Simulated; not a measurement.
# CaPb: elastic constants, part 3 of 4

Aim: the elastic tensor from the stress of slightly strained cells, and the moduli that follow. Runs: cell and atoms relaxed (PAW); reference run (PAW); ions clamped (PAW); cell relaxed at 10 GPa (PAW); at 10 GPa (PAW); strain amplitude 0.0002 (PAW).

DFT r²SCAN. The steps go on from the part before.

**5. Cell relaxed at 10 GPa, PAW**

input.yaml reads:

```yaml
crystal:
  lattice:
    - [3.56723912631, 0.0, 0.0]
    - [0.0, 3.56723912631, 0.0]
    - [0.0, 0.0, 4.61835292273]
  atoms:
    - { symbol: Ca, position: [0.0, 0.0, 0.0] }
    - { symbol: Pb, position: [0.5, 0.5, 0.5] }
kpoints:
  mp_grid: { grid: [12, 12, 10] }
scf:
  occupations: { method: fermi_dirac, width: 0.08 }
hamiltonian:
  xc: r2scan
  pseudopotentials: { kind: paw }
relax:
  f_tol: 0.002
  max_steps: 80
  cell: { p_target: 10 }
output:
  forces: true
  stress: true
```

Run with:

```sh
dft run input.yaml --threads 1 --pin off --max-ram 2560MiB --backend cpu --events-out ev --progress --plain --runs-dir out
```

Standard output:

```text
Engine: dft
Pseudopotentials: kind: paw
Pseudopotential: Ca, paw, valence charge 10, recommended cutoff 500 eV (meta_gga), Ca.paw
Pseudopotential: Pb, paw, valence charge 14, recommended cutoff 500 eV (meta_gga), Pb.paw
Functional definition: r2SCAN
  parameter k0 = 0.174
  parameter k1 = 0.065
  parameter a1 = 4.9479
  exchange = r2scan_x(k0 = k0, k1 = k1, a1 = a1)
  correlation = r2scan_c
Crystal: 2 atoms, lattice volume = 58.769 Å³
Basis set: ecut = 500 eV, 1513 PW (Γ), exchange–correlation on 108×108×144 points (64 copies of the dense FFT grid, shifted against one another)
Bands: 16, of which v1, the nominal top of the filled ones, is band 12 counted from 1 (11 counted from 0)
Symmetry: 16 space group operations
Space group: P4/mmm (ITA 123), of the structure as read, at distance tolerance 3.9e-5 Å
k-points: 168 of 1440
Non-local potential: Ca, projectors of the file, l = 0: 3, l = 1: 2, l = 2: 2
Non-local potential: Pb, projectors of the file, l = 0: 2, l = 1: 2, l = 2: 2, l = 3: 2
PAW form: soft (Blöchl's): semilocal exchange-correlation on the pseudo side does not see the compensation charge
PAW frozen core: Ca, regenerated for the run's functional (the file was generated under x = pbe(κ = 0.804, μ = 0.2195149727645171), c = pbe(β = 0.06672455060314922))
PAW frozen core: Pb, regenerated for the run's functional (the file was generated under x = pbe(κ = 0.804, μ = 0.2195149727645171), c = pbe(β = 0.06672455060314922))
PAW one-centre angular grid: Ca, 302 points (default); XC on 160 Gauss nodes
PAW one-centre angular grid: Pb, 590 points (default); XC on 160 Gauss nodes
Initial density: superposition of atomic densities (neutral atoms: chi_scale 0, normalization atom), corrected by the library's trained network
Initial wavefunctions: pseudopotential atomic-orbital guess
Functional: x = r2scan, c = r2scan; τ floored in thin density (d = 2e-4 eV/Å³)
SCF iter   1: F=—  HF=-13743.807688 eV  |F-HF|=—  |Δ(HF+E_count)|=         —  Δρ=7.44e-3  dr2=4.64e-2  dr2_τ=8.56e-3  ethr=1.77e-3  ⟨swp⟩=7.9  Hψ=17534  notcnv=0
preconditioner: auto → Kerker (q_TF=auto, 2.350 Å⁻¹)  [metal: Δε(μ)=0.107 eV  Ē_g=15.159 eV  σ=0.080 eV  W_gap=0.31  n_scr=14 (ndim 8)  ℏωp=19.4 eV  f_vac=0.000  D(μ)=0.52/eV (n_scr^D=0)]
SCF iter   2: F=—  HF=-13743.858320 eV  |F-HF|=—  |Δ(HF+E_count)|=   5.06e-2  Δρ=4.26e-3  dr2=2.08e-2  dr2_τ=1.81e-4  ethr=1.93e-4  ⟨swp⟩=2.0  Hψ=5257  notcnv=0
SCF iter   3: F=—  HF=-13743.853973 eV  |F-HF|=—  |Δ(HF+E_count)|=   4.35e-3  Δρ=1.10e-3  dr2=1.81e-3  dr2_τ=6.82e-5  ethr=8.68e-5  ⟨swp⟩=2.9  Hψ=5104  notcnv=0
SCF iter   4: F=—  HF=-13743.853955 eV  |F-HF|=—  |Δ(HF+E_count)|=   1.78e-5  Δρ=3.42e-4  dr2=9.15e-5  dr2_τ=2.46e-6  ethr=7.55e-6  ⟨swp⟩=2.3  Hψ=3467  notcnv=0
SCF iter   5: F=—  HF=-13743.853978 eV  |F-HF|=—  |Δ(HF+E_count)|=   2.24e-5  Δρ=9.74e-5  dr2=6.57e-6  dr2_τ=2.40e-7  ethr=3.81e-7  ⟨swp⟩=2.8  Hψ=4653  notcnv=0
SCF iter   6: F=—  HF=-13743.853984 eV  |F-HF|=—  |Δ(HF+E_count)|=   6.17e-6  Δρ=2.62e-5  dr2=3.17e-7  dr2_τ=3.08e-8  ethr=2.74e-8  ⟨swp⟩=2.0  Hψ=3210  notcnv=0
SCF iter   7: F=-13743.853985 eV  HF=-13743.853984 eV  |F-HF|=2.24e-8  |Δ(HF+E_count)|=   4.43e-7  Δρ=8.57e-6  dr2=4.79e-8  dr2_τ=1.85e-9  ethr=4.17e-10  ⟨swp⟩=5.0  Hψ=9641  notcnv=0
SCF 1 converged in 7 iterations: F = -13743.853985 eV  dr2 = 4.79e-8
relax step   1: F+E_penalty+E_count = -13743.85398452 eV  Δ(F+E_penalty+E_count) = +0.000e0 eV  max|allowed force component| = 1.420e-29 eV/Å  Δτ_max = 0.0000 Å  P = +0.011 GPa  Ω = 58.769 Å³  (7 SCF iters, dr2 threshold 1.00e-7 eV, accepted)
Crystal: 2 atoms, lattice volume = 50.778 Å³
Basis set: ecut = 500 eV, 1265 PW (Γ), exchange–correlation on 108×108×144 points (64 copies of the dense FFT grid, shifted against one another)
Initial density: handed on by an earlier stage of this run
Initial wavefunctions: those handed on with the density
iter 1 solved again at ethr=3.77e-4 eV; its pass at ethr=3.10e-3 eV (dr2=9.04e-2 eV) is discarded
SCF iter   1: F=—  HF=-13743.453020 eV  |F-HF|=—  |Δ(HF+E_count)|=         —  Δρ=7.51e-3  dr2=9.17e-2  dr2_τ=2.69e-1  ethr=3.77e-4  ⟨swp⟩=1.0  Hψ=20182  notcnv=0
preconditioner: auto → Kerker (q_TF=auto, 2.408 Å⁻¹)  [metal: Δε(μ)=0.026 eV  Ē_g=18.007 eV  σ=0.080 eV  W_gap=0.08  n_scr=14 (ndim 8)  ℏωp=24.4 eV  f_vac=0.000  D(μ)=0.58/eV (n_scr^D=2)]
SCF iter   2: F=—  HF=-13743.688288 eV  |F-HF|=—  |Δ(HF+E_count)|=   2.35e-1  Δρ=5.00e-3  dr2=3.43e-2  dr2_τ=6.89e-4  ethr=3.77e-4  ⟨swp⟩=2.1  Hψ=5397  notcnv=0
SCF iter   3: F=—  HF=-13743.679504 eV  |F-HF|=—  |Δ(HF+E_count)|=   8.78e-3  Δρ=1.30e-3  dr2=1.69e-3  dr2_τ=8.55e-5  ethr=1.43e-4  ⟨swp⟩=2.9  Hψ=4630  notcnv=0
SCF iter   4: F=—  HF=-13743.679539 eV  |F-HF|=—  |Δ(HF+E_count)|=   3.47e-5  Δρ=4.96e-4  dr2=2.84e-4  dr2_τ=1.36e-5  ethr=7.05e-6  ⟨swp⟩=3.0  Hψ=4671  notcnv=0
SCF iter   5: F=—  HF=-13743.679554 eV  |F-HF|=—  |Δ(HF+E_count)|=   1.46e-5  Δρ=2.54e-4  dr2=4.79e-5  dr2_τ=1.98e-6  ethr=1.18e-6  ⟨swp⟩=2.0  Hψ=3187  notcnv=0
SCF iter   6: F=—  HF=-13743.679573 eV  |F-HF|=—  |Δ(HF+E_count)|=   1.94e-5  Δρ=5.33e-5  dr2=2.39e-6  dr2_τ=1.10e-7  ethr=1.99e-7  ⟨swp⟩=2.2  Hψ=4362  notcnv=0
SCF iter   7: F=-13743.679574 eV  HF=-13743.679574 eV  |F-HF|=1.69e-7  |Δ(HF+E_count)|=   1.28e-6  Δρ=1.90e-5  dr2=1.38e-7  dr2_τ=1.57e-8  ethr=8.33e-10  ⟨swp⟩=3.2  Hψ=11454  notcnv=0
SCF 2 converged in 7 iterations: F = -13743.679574 eV  dr2 = 1.38e-7
relax step   2: F+E_penalty+E_count = -13743.67957439 eV  Δ(F+E_penalty+E_count) = +1.744e-1 eV  max|allowed force component| = 1.578e-30 eV/Å  Δτ_max = 0.0000 Å  P = +7.959 GPa  Ω = 50.778 Å³  energy of the carried Pulay correction = +5.564e-4 eV  (7 SCF iters, dr2 threshold 2.00e-7 eV, accepted)
Crystal: 2 atoms, lattice volume = 48.937 Å³
Basis set: ecut = 500 eV, 1217 PW (Γ), exchange–correlation on 108×108×144 points (64 copies of the dense FFT grid, shifted against one another)
iter 1 solved again at ethr=2.30e-5 eV; its pass at ethr=3.10e-3 eV (dr2=5.52e-3 eV) is discarded
SCF iter   1: F=—  HF=-13743.535672 eV  |F-HF|=—  |Δ(HF+E_count)|=         —  Δρ=2.09e-3  dr2=5.70e-3  dr2_τ=2.35e-2  ethr=2.30e-5  ⟨swp⟩=1.9  Hψ=21501  notcnv=0
preconditioner: auto → Kerker (q_TF=auto, 2.423 Å⁻¹)  [metal: Δε(μ)=0.018 eV  Ē_g=18.279 eV  σ=0.080 eV  W_gap=0.06  n_scr=14 (ndim 8)  ℏωp=24.9 eV  f_vac=0.000  D(μ)=0.48/eV (n_scr^D=0)]
SCF iter   2: F=—  HF=-13743.577485 eV  |F-HF|=—  |Δ(HF+E_count)|=   4.18e-2  Δρ=1.56e-3  dr2=3.15e-3  dr2_τ=3.22e-5  ethr=2.30e-5  ⟨swp⟩=2.0  Hψ=5376  notcnv=0
SCF iter   3: F=—  HF=-13743.576523 eV  |F-HF|=—  |Δ(HF+E_count)|=   9.61e-4  Δρ=4.35e-4  dr2=9.04e-5  dr2_τ=2.83e-5  ethr=1.31e-5  ⟨swp⟩=2.7  Hψ=4348  notcnv=0
SCF iter   4: F=—  HF=-13743.576627 eV  |F-HF|=—  |Δ(HF+E_count)|=   1.04e-4  Δρ=1.68e-4  dr2=2.82e-5  dr2_τ=2.24e-6  ethr=3.76e-7  ⟨swp⟩=2.0  Hψ=4554  notcnv=0
SCF iter   5: F=—  HF=-13743.576627 eV  |F-HF|=—  |Δ(HF+E_count)|=   8.84e-7  Δρ=7.26e-5  dr2=2.40e-6  dr2_τ=1.84e-7  ethr=1.18e-7  ⟨swp⟩=2.0  Hψ=3187  notcnv=0
SCF iter   6: F=—  HF=-13743.576628 eV  |F-HF|=—  |Δ(HF+E_count)|=   1.68e-6  Δρ=1.77e-5  dr2=2.45e-7  dr2_τ=1.78e-8  ethr=9.99e-9  ⟨swp⟩=2.0  Hψ=4717  notcnv=0
SCF iter   7: F=-13743.576628 eV  HF=-13743.576628 eV  |F-HF|=1.62e-8  |Δ(HF+E_count)|=   6.34e-8  Δρ=8.19e-6  dr2=2.93e-8  dr2_τ=3.45e-9  ethr=8.33e-10  ⟨swp⟩=4.5  Hψ=9316  notcnv=0
SCF 3 converged in 7 iterations: F = -13743.576628 eV  dr2 = 2.93e-8
relax step   3: F+E_penalty+E_count = -13743.57662834 eV  Δ(F+E_penalty+E_count) = +1.029e-1 eV  max|allowed force component| = 7.913e-30 eV/Å  Δτ_max = 0.0000 Å  P = +10.639 GPa  Ω = 48.937 Å³  energy of the carried Pulay correction = +6.960e-4 eV  (7 SCF iters, dr2 threshold 2.00e-7 eV, accepted)
Crystal: 2 atoms, lattice volume = 49.363 Å³
Basis set: ecut = 500 eV, 1241 PW (Γ), exchange–correlation on 108×108×144 points (64 copies of the dense FFT grid, shifted against one another)
iter 1 solved again at ethr=9.93e-7 eV; its pass at ethr=3.10e-3 eV (dr2=2.38e-4 eV) is discarded
SCF iter   1: F=—  HF=-13743.601735 eV  |F-HF|=—  |Δ(HF+E_count)|=         —  Δρ=4.70e-4  dr2=2.91e-4  dr2_τ=1.19e-3  ethr=9.93e-7  ⟨swp⟩=3.0  Hψ=20287  notcnv=0
preconditioner: auto → Kerker (q_TF=auto, 2.419 Å⁻¹)  [metal: Δε(μ)=0.021 eV  Ē_g=18.310 eV  σ=0.080 eV  W_gap=0.07  n_scr=14 (ndim 8)  ℏωp=24.8 eV  f_vac=0.000  D(μ)=0.47/eV (n_scr^D=0)]
SCF iter   2: F=—  HF=-13743.604197 eV  |F-HF|=—  |Δ(HF+E_count)|=   2.46e-3  Δρ=3.61e-4  dr2=1.87e-4  dr2_τ=1.22e-6  ethr=9.93e-7  ⟨swp⟩=2.0  Hψ=4730  notcnv=0
SCF iter   3: F=—  HF=-13743.604136 eV  |F-HF|=—  |Δ(HF+E_count)|=   6.09e-5  Δρ=1.23e-4  dr2=7.66e-6  dr2_τ=2.82e-6  ethr=7.80e-7  ⟨swp⟩=2.6  Hψ=4032  notcnv=0
SCF iter   4: F=—  HF=-13743.604141 eV  |F-HF|=—  |Δ(HF+E_count)|=   5.03e-6  Δρ=5.38e-5  dr2=1.49e-6  dr2_τ=1.73e-7  ethr=3.19e-8  ⟨swp⟩=2.7  Hψ=4419  notcnv=0
SCF iter   5: F=-13743.604142 eV  HF=-13743.604142 eV  |F-HF|=4.43e-8  |Δ(HF+E_count)|=   3.19e-7  Δρ=1.37e-5  dr2=1.28e-7  dr2_τ=4.51e-9  ethr=8.33e-10  ⟨swp⟩=3.1  Hψ=10462  notcnv=0
SCF 4 converged in 5 iterations: F = -13743.604142 eV  dr2 = 1.28e-7
relax step   4: F+E_penalty+E_count = -13743.60414155 eV  Δ(F+E_penalty+E_count) = -2.751e-2 eV  max|allowed force component| = 1.578e-30 eV/Å  Δτ_max = 0.0000 Å  P = +9.967 GPa  Ω = 49.363 Å³  energy of the carried Pulay correction = +6.632e-4 eV  (5 SCF iters, dr2 threshold 2.00e-7 eV, accepted)
Basis set: ecut = 500 eV, 1241 PW (Γ), exchange–correlation on 100×100×144 points (64 copies of the dense FFT grid, shifted against one another)
Initial wavefunctions: pseudopotential atomic-orbital guess (no wavefunctions were taken with the density)
iter 1 solved again at ethr=1.24e-7 eV; its pass at ethr=3.10e-3 eV (dr2=2.98e-5 eV) is discarded
SCF iter   1: F=—  HF=-13743.603641 eV  |F-HF|=—  |Δ(HF+E_count)|=         —  Δρ=1.56e-4  dr2=9.19e-7  dr2_τ=3.72e-6  ethr=1.24e-7  ⟨swp⟩=3.9  Hψ=26254  notcnv=0
preconditioner: auto → Kerker (q_TF=auto, 2.419 Å⁻¹)  [metal: Δε(μ)=0.043 eV  Ē_g=18.299 eV  σ=0.080 eV  W_gap=0.13  n_scr=14 (ndim 8)  ℏωp=24.8 eV  f_vac=0.000  D(μ)=0.47/eV (n_scr^D=0)]
SCF iter   2: F=—  HF=-13743.603644 eV  |F-HF|=—  |Δ(HF+E_count)|=   3.63e-6  Δρ=8.24e-5  dr2=2.90e-7  dr2_τ=4.53e-7  ethr=3.83e-9  ⟨swp⟩=2.3  Hψ=4276  notcnv=0
SCF iter   3: F=—  HF=-13743.603645 eV  |F-HF|=—  |Δ(HF+E_count)|=   8.76e-7  Δρ=3.81e-6  dr2=1.59e-8  dr2_τ=2.58e-10  ethr=1.21e-9  ⟨swp⟩=2.0  Hψ=4677  notcnv=0
SCF iter   4: F=—  HF=-13743.603645 eV  |F-HF|=—  |Δ(HF+E_count)|=   4.59e-9  Δρ=1.20e-6  dr2=1.76e-9  dr2_τ=1.29e-10  ethr=6.63e-11  ⟨swp⟩=2.0  Hψ=3197  notcnv=0
SCF iter   5: F=—  HF=-13743.603645 eV  |F-HF|=—  |Δ(HF+E_count)|=  7.84e-10  Δρ=3.49e-7  dr2=3.15e-11  dr2_τ=8.64e-12  ethr=7.34e-12  ⟨swp⟩=2.0  Hψ=4372  notcnv=0
SCF iter   6: F=-13743.603645 eV  HF=-13743.603645 eV  |F-HF|=3.64e-12  |Δ(HF+E_count)|=  9.09e-11  Δρ=7.73e-8  dr2=3.02e-12  dr2_τ=1.61e-13  ethr=1.00e-12  ⟨swp⟩=6.1  Hψ=11707  notcnv=0
SCF 5 converged in 6 iterations: F = -13743.603645 eV  dr2 = 3.02e-12
relax step   5: F+E_penalty+E_count = -13743.60364534 eV  Δ(F+E_penalty+E_count) = +4.962e-4 eV  max|allowed force component| = 4.856e-30 eV/Å  Δτ_max = 0.0000 Å  P = +9.962 GPa  Ω = 49.363 Å³  stress off target by 4.35e-2 GPa  SCF on the basis re-selected at this cell (its energy is not comparable with the rows above)  (6 SCF iters)
basis re-selected at this cell: Δ(F+E_penalty+E_count) = +4.962e-4 eV, ΔP = -0.005 GPa vs the last step (what re-selecting the basis moved, of the pressure what is left beyond the Pulay correction that the steps carried, after the strain that the cell walked since its last selection, with what the two solves' SCF thresholds leave and, on support functions, any second-order correction that the steps lacked; it is no measure of the basis error at this ecutwfc). The dense FFT grid was sized anew with the basis: this SCF ran on 25×25×36 points, the steps before it on 27×27×36, so part of this shift can come from that change (see relax.cell in the input reference). This SCF's stress stands 4.35e-2 GPa from its target on what of the cell is left free (relax.cell.stress_tol is 5.00e-2 GPa) and its largest allowed force component is 4.86e-30 eV/Å (relax.f_tol is 2.00e-3 eV/Å): within both
SCF converged after 6 iterations
Free energy (F): -13743.603645 eV
Harris-Foulkes:  -13743.603645 eV  (|F-HF|=3.64e-12)
Internal energy: -13743.593469 eV  (E = F + TS)
E sigma→0 (E₀):  -13743.598557 eV
Entropy (-TS):   -0.010177 eV (-5.088 meV/atom)
Fermi energy:    11.995511 eV
--- Per-component energies (eV) ---
  E_band       = -140.992749
  E_kinetic    = 574.841341
  E_local      = -1598.060442  (includes V_loc(G=0)·N_el)
  E_nonlocal   = 413.599338
  E_hartree    = 599.652669
  E_xc         = -346.371614
  E_vxc        = -341.474363  (∫ρ·V_xc dr)
  E_paw        = -11301.557970  (= ΣΔE_a)
  E_vpaw       = -411.666358  (= ΣTr[D̂ρ^β])
  E_aug_tail   = 0.000015  (compensation charges beyond the density's cutoff)
  E_vtau       = 22.462369  (kinetic-family band-sum trace: ∫τ·v_τ [+ j·A + Jᵃ·Aᵃ] dr)
  E_ewald      = -2086.441642
  E_core_change = 0.744837  (= ΣΔE_core)
  E_smearing   = -0.010177  (= −TS)
  E_closure    = 0.000000  (closes the sum)
  Σ components = -13743.603645   (vs F -13743.603645, Δ=0.00e0)
--- Forces (eV/Å), atoms counted from 1 ---
  atom   1  Ca     0.00000000     0.00000000     0.00000000
  atom   2  Pb    -0.00000000    -0.00000000     0.00000000
  max |Σ_I F_I| component: 9.22e-30 eV/Å
--- Stress (GPa, compression-positive) ---
        9.956466       0.000000       0.000000
        0.000000       9.956466       0.000000
        0.000000       0.000000       9.973009
  P = ⅓ Tr σ = 9.9620 GPa (99.620 kbar)
--- Relaxed structure (4 steps of the walk, 4 accepted, 1 SCFs on fresh bases) ---
  F+E_penalty+E_count = -13743.60364534 eV   max|allowed force component| = 4.856e-30 eV/Å   (the final SCF, on the basis selected at the relaxed cell)
  cell:  # Å, volume = 49.3630 Å³
    - [3.3456213521336817, -2.1204926271491907e-33, 0.0]
    - [-2.1204926271491907e-33, 3.3456213521336813, 0.0]
    - [0.0, 0.0, 4.41009624232808]
  atoms:
    - { symbol: Ca, position: [8.773272687403481e-35, -1.3391894606974065e-35, 0.0] }
    - { symbol: Pb, position: [0.5, 0.5, 0.49999999999999994] }
```

It took 55 s on 1 thread of Intel Xeon Platinum 8488C (Sapphire Rapids), shared host; peak memory 0.63 GiB.

The steps of the relaxation:

```csv
step,energy from step 1 (eV/cell),largest force component (eV/Å),pressure (GPa),volume (Å³)
1,0.0000,0.0000,0.01,58.77
2,0.1744,0.0000,7.96,50.78
3,0.2774,0.0000,10.64,48.94
4,0.2498,0.0000,9.97,49.36
5,0.2503,0.0000,9.96,49.36
```

Step 1 is the start. Step 5 repeats the geometry before on a plane-wave basis chosen anew for that cell, so the energy can jump there without any move; the table keeps such jumps.

| input's cell | before | after | change |
| --- | --- | --- | --- |
| a (Å) | 3.567 | 3.346 | -6.2 % |
| b (Å) | 3.567 | 3.346 | -6.2 % |
| c (Å) | 4.618 | 4.410 | -4.5 % |
| volume (Å³/atom) | 29.38 | 24.68 | -16.0 % |

(Continued in part 4 of 4.)
